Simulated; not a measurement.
# SnO2: a test of stability by relaxation and further scans, part 2 of 3

The task, for SnO2: break the symmetry and see whether a relaxation comes back and disturb the structure and relax it again.

DFT LDA, scalar-relativistic, plane waves, PAW. Earlier steps stand in the parts before.

## Step 6: Relaxation of the disturbed structure

The input, input.yaml:

```yaml
crystal:
  lattice:
    - [1.603915691, 0.9260211559, 4.0813809147]
    - [-1.603915691, 0.9260211559, 4.0813809147]
    - [0.0, -1.8520423119, 4.0813809147]
  atoms:
    - { symbol: Sn, position: [0.5689118711, 0.4502879524, 0.4941872079] }
    - { symbol: O, position: [0.2107346099, 0.2700465693, 0.2480969416] }
    - { symbol: O, position: [0.7203535189, 0.7796654783, 0.7577158506] }
basis:
  ecutwfc: 420
kpoints:
  mp_grid: { grid: [12, 12, 12] }
hamiltonian:
  xc: lda
scf:
  occupations: { method: gaussian, width: 0.05 }
output:
  forces: true
  stress: true
  eigenvalues: true
relax:
  adjacent_minimum: "off"
  f_tol: 0.01
  max_steps: 80
  cell: { stress_tol: 0.1 }
```

Launch:

```sh
$ dft run input.yaml --threads 2 --pin off --max-ram 5120MiB --backend cpu --events-out ev --progress --plain --runs-dir out
```

The program printed:

```text
Warning: RAYON_NUM_THREADS=2 ignored (pool sized by the plan → 2); use --threads N
Engine: dft, x86_64-unknown-linux-gnu
Pseudopotentials: kind: paw
Pseudopotential: Sn, paw, valence charge 14, recommended cutoff 420 eV (normal), Sn.paw
Pseudopotential: O, paw, valence charge 6, recommended cutoff 420 eV (normal), O.paw
Functional definition: SPW92
  exchange = slater_x
  correlation = pw_c
Crystal: 3 atoms, lattice volume = 36.371 Å³
Basis set: ecut = 420 eV, 727 PW (Γ)
Bands: 17, of which v1, the nominal top of the filled ones, is band 13 counted from 1 (12 counted from 0)
Symmetry: 1 space group operations
Space group: P1 (ITA 1), of the structure as read, at distance tolerance 3.3e-5 Å
k-points: 868 of 1728 (time reversal used)
Non-local potential: Sn, projectors of the file, l = 0: 2, l = 1: 2, l = 2: 2, l = 3: 2
Non-local potential: O, projectors of the file, l = 0: 2, l = 1: 2, l = 2: 1
PAW form: soft (Blöchl's): semilocal exchange-correlation on the pseudo side does not see the compensation charge
PAW frozen core: Sn, regenerated for the run's functional, and the local potential with it (the file was generated under x = pbe(κ = 0.804, μ = 0.2195149727645171), c = pbe(β = 0.06672455060314922))
PAW frozen core: O, regenerated for the run's functional, and the local potential with it (the file was generated under x = pbe(κ = 0.804, μ = 0.2195149727645171), c = pbe(β = 0.06672455060314922))
PAW one-centre angular grid: Sn, 590 points (default); XC on 64 Gauss nodes
PAW one-centre angular grid: O, 110 points (default); XC on 64 Gauss nodes
Initial density: superposition of atomic densities (neutral atoms: chi_scale 0, normalization atom), corrected by the library's trained network
Initial wavefunctions: pseudopotential atomic-orbital guess
Functional: x = slater, c = lda
SCF iter   1: F=—  HF=-6988.822743 eV  |F-HF|=—  |Δ(HF+E_count)|=         —  Δρ=1.96e-2  dr2=1.20e-1  ethr=1.77e-3  ⟨swp⟩=5.9  Hψ=76410  notcnv=0
preconditioner: auto → none  [insulator: Δε(μ)=1.260 eV  Ē_g=19.894 eV  σ=0.050 eV  W_gap=1.00  n_scr=14 (ndim 8)  ℏωp=31.4 eV  f_vac=0.053  D(μ)=0.00/eV (n_scr^D=0)  ε∞_Penn≈3.5]
SCF iter   2: F=—  HF=-6988.794874 eV  |F-HF|=—  |Δ(HF+E_count)|=   2.79e-2  Δρ=1.08e-2  dr2=2.72e-2  ethr=4.63e-4  ⟨swp⟩=2.3  Hψ=31613  notcnv=0
SCF iter   3: F=—  HF=-6988.786401 eV  |F-HF|=—  |Δ(HF+E_count)|=   8.47e-3  Δρ=2.35e-3  dr2=1.16e-3  ethr=1.05e-4  ⟨swp⟩=2.0  Hψ=23632  notcnv=0
SCF iter   4: F=—  HF=-6988.786230 eV  |F-HF|=—  |Δ(HF+E_count)|=   1.72e-4  Δρ=1.70e-3  dr2=9.46e-4  ethr=4.46e-6  ⟨swp⟩=2.7  Hψ=25104  notcnv=0
SCF iter   5: F=—  HF=-6988.786029 eV  |F-HF|=—  |Δ(HF+E_count)|=   2.01e-4  Δρ=3.92e-4  dr2=2.27e-5  ethr=3.64e-6  ⟨swp⟩=2.1  Hψ=17720  notcnv=0
SCF iter   6: F=—  HF=-6988.786020 eV  |F-HF|=—  |Δ(HF+E_count)|=   8.94e-6  Δρ=3.82e-5  dr2=2.28e-7  ethr=8.72e-8  ⟨swp⟩=2.9  Hψ=26244  notcnv=0
SCF iter   7: F=-6988.786020 eV  HF=-6988.786020 eV  |F-HF|=2.00e-9  |Δ(HF+E_count)|=   1.41e-8  Δρ=1.20e-5  dr2=1.84e-8  ethr=3.85e-10  ⟨swp⟩=5.7  Hψ=67015  notcnv=0
SCF 1 converged in 7 iterations: F = -6988.786020 eV  dr2 = 1.84e-8
relax step   1: F+E_penalty+E_count = -6988.78602011 eV  Δ(F+E_penalty+E_count) = +0.000e0 eV  max|allowed force component| = 5.772e0 eV/Å  Δτ_max = 0.0000 Å  P = +12.547 GPa  Ω = 36.371 Å³  (7 SCF iters, dr2 threshold 1.00e-7 eV, accepted)
Crystal: 3 atoms, lattice volume = 36.449 Å³
Basis set: ecut = 420 eV, 723 PW (Γ)
Initial density: handed on by an earlier stage of this run
Initial wavefunctions: those handed on with the density
iter 1 solved again at ethr=2.15e-4 eV; its pass at ethr=3.10e-3 eV (dr2=5.59e-2 eV) is discarded
SCF iter   1: F=—  HF=-6989.366212 eV  |F-HF|=—  |Δ(HF+E_count)|=         —  Δρ=1.60e-2  dr2=5.53e-2  ethr=2.15e-4  ⟨swp⟩=1.0  Hψ=90864  notcnv=0
preconditioner: auto → none  [insulator: Δε(μ)=1.363 eV  Ē_g=19.868 eV  σ=0.050 eV  W_gap=1.00  n_scr=14 (ndim 8)  ℏωp=31.4 eV  f_vac=0.050  D(μ)=0.00/eV (n_scr^D=0)  ε∞_Penn≈3.5]
SCF iter   2: F=—  HF=-6989.347662 eV  |F-HF|=—  |Δ(HF+E_count)|=   1.86e-2  Δρ=7.20e-3  dr2=1.56e-2  ethr=2.13e-4  ⟨swp⟩=2.5  Hψ=30123  notcnv=0
SCF iter   3: F=—  HF=-6989.345089 eV  |F-HF|=—  |Δ(HF+E_count)|=   2.57e-3  Δρ=4.64e-3  dr2=5.26e-3  ethr=6.00e-5  ⟨swp⟩=2.0  Hψ=23079  notcnv=0
SCF iter   4: F=—  HF=-6989.344188 eV  |F-HF|=—  |Δ(HF+E_count)|=   9.00e-4  Δρ=1.83e-3  dr2=5.50e-4  ethr=2.02e-5  ⟨swp⟩=2.1  Hψ=17044  notcnv=0
SCF iter   5: F=—  HF=-6989.344105 eV  |F-HF|=—  |Δ(HF+E_count)|=   8.33e-5  Δρ=7.55e-4  dr2=8.60e-5  ethr=2.12e-6  ⟨swp⟩=2.1  Hψ=19742  notcnv=0
SCF iter   6: F=—  HF=-6989.344103 eV  |F-HF|=—  |Δ(HF+E_count)|=   1.59e-6  Δρ=1.39e-4  dr2=1.88e-6  ethr=3.31e-7  ⟨swp⟩=2.7  Hψ=26152  notcnv=0
SCF iter   7: F=-6989.344105 eV  HF=-6989.344105 eV  |F-HF|=3.20e-9  |Δ(HF+E_count)|=   1.67e-6  Δρ=1.41e-5  dr2=3.05e-8  ethr=1.15e-9  ⟨swp⟩=6.2  Hψ=72410  notcnv=0
SCF 2 converged in 7 iterations: F = -6989.344105 eV  dr2 = 3.05e-8
relax step   2: F+E_penalty+E_count = -6989.34410502 eV  Δ(F+E_penalty+E_count) = -5.581e-1 eV  max|allowed force component| = 2.866e0 eV/Å  Δτ_max = 0.0799 Å  P = +3.063 GPa  Ω = 36.449 Å³  energy of the carried Pulay correction = -5.476e-4 eV  (7 SCF iters, dr2 threshold 3.00e-7 eV, accepted)
Crystal: 3 atoms, lattice volume = 36.057 Å³
Basis set: ecut = 420 eV, 709 PW (Γ)
iter 1 solved again at ethr=2.91e-4 eV; its pass at ethr=3.10e-3 eV (dr2=7.57e-2 eV) is discarded
SCF iter   1: F=—  HF=-6989.646477 eV  |F-HF|=—  |Δ(HF+E_count)|=         —  Δρ=1.98e-2  dr2=7.63e-2  ethr=2.91e-4  ⟨swp⟩=1.0  Hψ=93325  notcnv=0
preconditioner: auto → none  [insulator: Δε(μ)=1.610 eV  Ē_g=20.008 eV  σ=0.050 eV  W_gap=1.00  n_scr=14 (ndim 8)  ℏωp=31.5 eV  f_vac=0.048  D(μ)=0.00/eV (n_scr^D=0)  ε∞_Penn≈3.5]
SCF iter   2: F=—  HF=-6989.611784 eV  |F-HF|=—  |Δ(HF+E_count)|=   3.47e-2  Δρ=6.15e-3  dr2=6.30e-3  ethr=2.91e-4  ⟨swp⟩=2.5  Hψ=30205  notcnv=0
SCF iter   3: F=—  HF=-6989.611822 eV  |F-HF|=—  |Δ(HF+E_count)|=   3.82e-5  Δρ=4.57e-3  dr2=5.42e-3  ethr=2.42e-5  ⟨swp⟩=2.5  Hψ=26321  notcnv=0
SCF iter   4: F=—  HF=-6989.610956 eV  |F-HF|=—  |Δ(HF+E_count)|=   8.66e-4  Δρ=1.97e-3  dr2=7.87e-4  ethr=2.08e-5  ⟨swp⟩=2.1  Hψ=21788  notcnv=0
SCF iter   5: F=—  HF=-6989.610901 eV  |F-HF|=—  |Δ(HF+E_count)|=   5.48e-5  Δρ=5.44e-4  dr2=5.63e-5  ethr=3.03e-6  ⟨swp⟩=2.1  Hψ=18560  notcnv=0
SCF iter   6: F=—  HF=-6989.610902 eV  |F-HF|=—  |Δ(HF+E_count)|=   4.87e-7  Δρ=1.19e-4  dr2=1.90e-6  ethr=2.16e-7  ⟨swp⟩=2.6  Hψ=20822  notcnv=0
SCF iter   7: F=-6989.610903 eV  HF=-6989.610903 eV  |F-HF|=1.74e-8  |Δ(HF+E_count)|=   1.27e-6  Δρ=1.31e-5  dr2=1.70e-8  ethr=1.15e-9  ⟨swp⟩=6.4  Hψ=73398  notcnv=0
SCF 3 converged in 7 iterations: F = -6989.610903 eV  dr2 = 1.70e-8
relax step   3: F+E_penalty+E_count = -6989.61090297 eV  Δ(F+E_penalty+E_count) = -2.668e-1 eV  max|allowed force component| = 7.186e-2 eV/Å  Δτ_max = 0.1219 Å  P = +1.486 GPa  Ω = 36.057 Å³  energy of the carried Pulay correction = +2.236e-3 eV  (7 SCF iters, dr2 threshold 3.00e-7 eV, accepted)
Crystal: 3 atoms, lattice volume = 36.435 Å³
Basis set: ecut = 420 eV, 725 PW (Γ)
iter 1 solved again at ethr=3.03e-6 eV; its pass at ethr=3.10e-3 eV (dr2=7.88e-4 eV) is discarded
SCF iter   1: F=—  HF=-6989.610221 eV  |F-HF|=—  |Δ(HF+E_count)|=         —  Δρ=1.81e-3  dr2=7.97e-4  ethr=3.03e-6  ⟨swp⟩=1.3  Hψ=88036  notcnv=0
preconditioner: auto → none  [insulator: Δε(μ)=1.540 eV  Ē_g=19.892 eV  σ=0.050 eV  W_gap=1.00  n_scr=14 (ndim 8)  ℏωp=31.4 eV  f_vac=0.052  D(μ)=0.00/eV (n_scr^D=0)  ε∞_Penn≈3.5]
SCF iter   2: F=—  HF=-6989.609999 eV  |F-HF|=—  |Δ(HF+E_count)|=   2.22e-4  Δρ=8.54e-4  dr2=1.29e-4  ethr=3.03e-6  ⟨swp⟩=2.2  Hψ=21852  notcnv=0
SCF iter   3: F=—  HF=-6989.609971 eV  |F-HF|=—  |Δ(HF+E_count)|=   2.80e-5  Δρ=3.47e-4  dr2=2.17e-5  ethr=4.95e-7  ⟨swp⟩=2.0  Hψ=20661  notcnv=0
SCF iter   4: F=—  HF=-6989.609969 eV  |F-HF|=—  |Δ(HF+E_count)|=   2.88e-6  Δρ=1.54e-4  dr2=3.88e-6  ethr=8.35e-8  ⟨swp⟩=1.8  Hψ=19299  notcnv=0
SCF iter   5: F=-6989.609968 eV  HF=-6989.609968 eV  |F-HF|=8.79e-8  |Δ(HF+E_count)|=   5.01e-7  Δρ=3.78e-5  dr2=2.42e-7  ethr=1.15e-9  ⟨swp⟩=3.3  Hψ=62654  notcnv=0
SCF 4 converged in 5 iterations: F = -6989.609968 eV  dr2 = 2.42e-7
relax step   4: F+E_penalty+E_count = -6989.60996797 eV  Δ(F+E_penalty+E_count) = +9.350e-4 eV  max|allowed force component| = 2.539e-2 eV/Å  Δτ_max = 0.0087 Å  P = -0.222 GPa  Ω = 36.435 Å³  energy of the carried Pulay correction = -4.483e-4 eV  (5 SCF iters, dr2 threshold 3.00e-7 eV, accepted)
Crystal: 3 atoms, lattice volume = 36.349 Å³
iter 1 solved again at ethr=2.68e-7 eV; its pass at ethr=3.10e-3 eV (dr2=6.96e-5 eV) is discarded
SCF iter   1: F=—  HF=-6989.610800 eV  |F-HF|=—  |Δ(HF+E_count)|=         —  Δρ=6.44e-4  dr2=5.70e-5  ethr=2.68e-7  ⟨swp⟩=3.0  Hψ=90993  notcnv=0
preconditioner: auto → none  [insulator: Δε(μ)=1.548 eV  Ē_g=19.913 eV  σ=0.050 eV  W_gap=1.00  n_scr=14 (ndim 8)  ℏωp=31.4 eV  f_vac=0.049  D(μ)=0.00/eV (n_scr^D=0)  ε∞_Penn≈3.5]
SCF iter   2: F=—  HF=-6989.610785 eV  |F-HF|=—  |Δ(HF+E_count)|=   1.46e-5  Δρ=2.90e-4  dr2=1.14e-5  ethr=2.19e-7  ⟨swp⟩=2.5  Hψ=25990  notcnv=0
SCF iter   3: F=—  HF=-6989.610787 eV  |F-HF|=—  |Δ(HF+E_count)|=   2.05e-6  Δρ=2.44e-4  dr2=1.84e-5  ethr=4.38e-8  ⟨swp⟩=2.0  Hψ=21076  notcnv=0
SCF iter   4: F=—  HF=-6989.610784 eV  |F-HF|=—  |Δ(HF+E_count)|=   3.66e-6  Δρ=4.98e-5  dr2=3.06e-7  ethr=1.15e-9  ⟨swp⟩=4.6  Hψ=70721  notcnv=0
SCF iter   5: F=-6989.610784 eV  HF=-6989.610784 eV  |F-HF|=1.48e-9  |Δ(HF+E_count)|=   3.24e-9  Δρ=9.06e-6  dr2=6.49e-9  ethr=1.15e-9  ⟨swp⟩=5.0  Hψ=54017  notcnv=0
SCF 5 converged in 5 iterations: F = -6989.610784 eV  dr2 = 6.49e-9
relax step   5: F+E_penalty+E_count = -6989.61078359 eV  Δ(F+E_penalty+E_count) = -8.156e-4 eV  max|allowed force component| = 5.340e-4 eV/Å  Δτ_max = 0.0045 Å  P = -0.008 GPa  Ω = 36.349 Å³  energy of the carried Pulay correction = +1.573e-4 eV  (5 SCF iters, dr2 threshold 3.00e-7 eV, accepted)
Initial wavefunctions: pseudopotential atomic-orbital guess (no wavefunctions were taken with the density)
iter 1 solved again at ethr=2.13e-8 eV; its pass at ethr=3.10e-3 eV (dr2=5.53e-6 eV) is discarded
SCF iter   1: F=—  HF=-6989.610636 eV  |F-HF|=—  |Δ(HF+E_count)|=         —  Δρ=1.45e-5  dr2=1.33e-8  ethr=2.13e-8  ⟨swp⟩=3.9  Hψ=120364  notcnv=0
preconditioner: auto → none  [insulator: Δε(μ)=1.549 eV  Ē_g=19.911 eV  σ=0.050 eV  W_gap=1.00  n_scr=14 (ndim 8)  ℏωp=31.4 eV  f_vac=0.049  D(μ)=0.00/eV (n_scr^D=0)  ε∞_Penn≈3.5]
SCF iter   2: F=—  HF=-6989.610636 eV  |F-HF|=—  |Δ(HF+E_count)|=   8.43e-8  Δρ=6.96e-6  dr2=4.18e-9  ethr=5.13e-11  ⟨swp⟩=2.5  Hψ=22812  notcnv=0
SCF iter   3: F=—  HF=-6989.610636 eV  |F-HF|=—  |Δ(HF+E_count)|=   1.33e-9  Δρ=3.54e-6  dr2=1.82e-9  ethr=1.61e-11  ⟨swp⟩=2.1  Hψ=19700  notcnv=0
SCF iter   4: F=—  HF=-6989.610636 eV  |F-HF|=—  |Δ(HF+E_count)|=  1.02e-10  Δρ=1.45e-6  dr2=6.89e-10  ethr=7.00e-12  ⟨swp⟩=2.0  Hψ=19626  notcnv=0
SCF iter   5: F=-6989.610636 eV  HF=-6989.610636 eV  |F-HF|=5.46e-12  |Δ(HF+E_count)|=  1.42e-10  Δρ=2.13e-7  dr2=1.07e-11  ethr=1.00e-12  ⟨swp⟩=3.9  Hψ=56779  notcnv=0
SCF 6 converged in 5 iterations: F = -6989.610636 eV  dr2 = 1.07e-11
relax step   6: F+E_penalty+E_count = -6989.61063622 eV  Δ(F+E_penalty+E_count) = +1.474e-4 eV  max|allowed force component| = 4.553e-4 eV/Å  Δτ_max = 0.0000 Å  P = -0.014 GPa  Ω = 36.349 Å³  stress off target by 4.11e-2 GPa  SCF on the basis re-selected at this cell (its energy is not comparable with the rows above)  (5 SCF iters)
basis re-selected at this cell: Δ(F+E_penalty+E_count) = +1.474e-4 eV, ΔP = -0.006 GPa vs the last step (what re-selecting the basis moved, of the pressure what is left beyond the Pulay correction that the steps carried, after the strain that the cell walked since its last selection, with what the two solves' SCF thresholds leave and, on support functions, any second-order correction that the steps lacked; it is no measure of the basis error at this ecutwfc). This SCF's stress stands 4.11e-2 GPa from its target on what of the cell is left free (relax.cell.stress_tol is 1.00e-1 GPa) and its largest allowed force component is 4.55e-4 eV/Å (relax.f_tol is 1.00e-2 eV/Å): within both
SCF converged after 5 iterations
Free energy (F): -6989.610636 eV
Harris-Foulkes:  -6989.610636 eV  (|F-HF|=5.46e-12)
Internal energy: -6989.610636 eV  (E = F + TS)
E sigma→0 (E₀):  -6989.610636 eV
Fermi energy:    9.542155 eV
--- Per-component energies (eV) ---
  E_band       = -71.559425
  E_kinetic    = 539.922945
  E_local      = -1515.097648  (includes V_loc(G=0)·N_el)
  E_nonlocal   = 74.939296
  E_hartree    = 778.219954
  E_xc         = -521.556196
  E_vxc        = -282.835437  (∫ρ·V_xc dr)
  E_paw        = -4299.583814  (= ΣΔE_a)
  E_vpaw       = -444.933510  (= ΣTr[D̂ρ^β])
  E_aug_tail   = 0.004962  (compensation charges beyond the density's cutoff)
  E_ewald      = -2047.078875
  E_core_change = 0.618741  (= ΣΔE_core)
  E_smearing   = -0.000000  (= −TS)
  E_closure    = -0.000000  (closes the sum)
  Σ components = -6989.610636   (vs F -6989.610636, Δ=0.00e0)
--- Forces (eV/Å), atoms counted from 1 ---
  atom   1  Sn    -0.00025533    -0.00004920    -0.00016021
  atom   2  O     -0.00017352    -0.00016814    -0.00029418
  atom   3  O      0.00042932     0.00021809     0.00045581
  max |Σ_I F_I| component: 1.42e-6 eV/Å
--- Stress (GPa, compression-positive) ---
       -0.016432       0.014517       0.000384
        0.014517      -0.032480       0.000938
        0.000384       0.000938       0.006123
  P = ⅓ Tr σ = -0.0143 GPa (-0.143 kbar)
--- Band table (eV; the first three rows and the last of 868) ---
  k-point 0: bands = ["-11.5048", "-11.2104", "-11.2102", "-10.9565", "-10.9564", "-9.6963", "-7.2673", "4.4560", "7.1137", "7.1140", "7.3477", "7.3485", "8.7675", "10.3168", "13.9967", "19.2459", "19.2486"]
  k-point 1: bands = ["-11.4662", "-11.2698", "-11.1933", "-10.9734", "-10.9574", "-9.6482", "-7.1598", "4.4400", "6.5298", "6.8788", "7.2170", "7.4711", "8.7295", "10.8587", "14.2965", "18.6890", "19.4347"]
  k-point 2: bands = ["-11.4904", "-11.3098", "-11.1502", "-11.0038", "-10.9559", "-9.4885", "-6.8973", "4.2615", "5.7081", "6.4731", "6.6781", "7.5763", "8.6051", "11.9460", "15.0347", "17.8113", "19.9332"]
  k-point 867: bands = ["-11.5104", "-11.2079", "-11.2077", "-10.9550", "-10.9550", "-9.2258", "-7.8687", "5.1910", "6.4387", "6.8107", "6.8116", "7.5672", "7.5675", "12.5489", "14.6395", "19.8852", "19.8876"]
--- Relaxed structure (5 steps of the walk, 5 accepted, 1 SCFs on fresh bases) ---
  F+E_penalty+E_count = -6989.61063622 eV   max|allowed force component| = 4.553e-4 eV/Å   (the final SCF, on the basis selected at the relaxed cell)
  cell:  # Å, volume = 36.3492 Å³
    - [1.6038354215757242, 0.9259362034446735, 4.077356520245695]
    - [-1.6044164314678309, 0.9261634043511545, 4.077533298167584]
    - [-9.374318928269667e-5, -1.8526048413787672, 4.0775595412156695]
  atoms:
    - { symbol: Sn, position: [0.5000043162445541, 0.49999756839409415, 0.49999980586166426] }
    - { symbol: O, position: [0.2452889852611023, 0.24520878184774972, 0.24519840972646526] }
    - { symbol: O, position: [0.7547066983943438, 0.754793649758156, 0.7548017845118705] }
```

It took 90 s on 2 threads of Intel Xeon 6975P-C (Granite Rapids), shared host; peak memory 0.88 GiB.

Relaxation path:

```
step  energy from step 1 (eV/cell)  largest force component (eV/Å)  pressure (GPa)  volume (Å³)
   1                        0.0000                          5.7719           12.55        36.37
   2                       -0.5581                          2.8659            3.06        36.45
   3                       -0.8249                          0.0719            1.49        36.06
   4                       -0.8239                          0.0254           -0.22        36.43
   5                       -0.8248                          0.0005           -0.01        36.35
   6                       -0.8246                          0.0005           -0.01        36.35
```

Step 1 is the start. Step 6 repeats the geometry before it on a plane-wave basis chosen anew for that cell, so its energy need not be comparable with the rows above. The walk judges its steps with a correction for the finite basis (Pulay term) that this column leaves out, so accepted steps can climb here and lower ones be refused.

|  | before | after | change |
| --- | --- | --- | --- |
| a (Å) | 4.482 | 4.478 | -0.1 % |
| b (Å) | 4.482 | 4.479 | -0.1 % |
| c (Å) | 4.482 | 4.479 | -0.1 % |
| α (°) | 41.94 | 41.98 | +0.1 % |
| β (°) | 41.94 | 41.98 | +0.1 % |
| γ (°) | 41.94 | 41.98 | +0.1 % |
| volume (Å³/atom) | 12.12 | 12.12 | -0.1 % |
| shortest distance (Å) | 1.814 | 2.087 | +15.0 % |
| space group (0.01 Å) | P1 | R-3m | changed |

## Step 7: Zero of energy

The cell is repeated 2 times, 6 atoms in all. The reference gives a free energy of -13979.2212 eV, pressure -0.01 GPa, largest force 0.000 eV/Å and gap on the mesh 1.56 eV. It was computed beforehand with the settings of the runs below.

## Step 8: Breaking the symmetry

All O atoms moved 0.8 Å in one direction. Displacements in the unstrained cell, with the mean shift removed:

| atom | ux (Å) | uy (Å) | uz (Å) |
| --- | --- | --- | --- |
| Sn1 | 0.118 | -0.491 | -0.173 |
| Sn2 | 0.118 | -0.491 | -0.173 |
| O3 | -0.059 | 0.245 | 0.086 |
| O4 | -0.059 | 0.245 | 0.086 |
| O5 | -0.059 | 0.245 | 0.086 |
| O6 | -0.059 | 0.245 | 0.086 |

## Step 9: Single point of the disturbed structure

The input, input.yaml:

```yaml
crystal:
  lattice:
    - [1.603915691, -2.7780634678, 0.0]
    - [3.2078313819, 0.0, 0.0]
    - [1.603915691, -0.9260211559, 8.1627618294]
  atoms:
    - { symbol: Sn, position: [0.9336592662, 0.7055226102, 0.7288490985] }
    - { symbol: Sn, position: [0.4336592662, 0.2055226102, 0.2288490985] }
    - { symbol: O, position: [0.7855750942, 0.8996434222, 0.3783612689] }
    - { symbol: O, position: [0.2855750942, 0.3996434222, 0.8783612689] }
    - { symbol: O, position: [0.5307656396, 0.6448339676, 0.1427896325] }
    - { symbol: O, position: [0.0307656396, 0.1448339676, 0.6427896325] }
basis:
  ecutwfc: 420
kpoints:
  mp_grid: { grid: [12, 12, 8] }
hamiltonian:
  xc: lda
scf:
  occupations: { method: gaussian, width: 0.05 }
output:
  forces: true
  stress: true
  eigenvalues: true
```

Launch:

```sh
$ dft run input.yaml --threads 2 --pin off --max-ram 5120MiB --backend cpu --events-out ev --progress --plain --runs-dir out
```

The program printed (excerpt; [...] marks lines left out):

```text
Warning: RAYON_NUM_THREADS=2 ignored (pool sized by the plan → 2); use --threads N
[...]
[... 4 set-up lines as earlier in the session ...]
[...]
Crystal: 6 atoms, lattice volume = 72.743 Å³
Basis set: ecut = 420 eV, 1449 PW (Γ)
[...]
  atom   3  O     -1.57376486    -9.29325148     8.18168550
  atom   4  O     -1.57376486    -9.29325148     8.18168550
  atom   5  O     14.37077693    -2.46288155    -9.02635976
  atom   6  O     14.37077693    -2.46288155    -9.02635976
[...]
--- Stress (GPa, compression-positive) ---
      113.723863      -6.504421     -53.320705
       -6.504413      45.170321     -40.393002
      -53.320722     -40.392997      68.591154
  P = ⅓ Tr σ = 75.8284 GPa (758.284 kbar)
--- Band table (eV; the first three rows and the last of 580) ---
[...]
```

It took 28 s on 2 threads of Intel Xeon 6975P-C (Granite Rapids), shared host; peak memory 1.2 GiB.

(Part 2 of 3 ends here.)
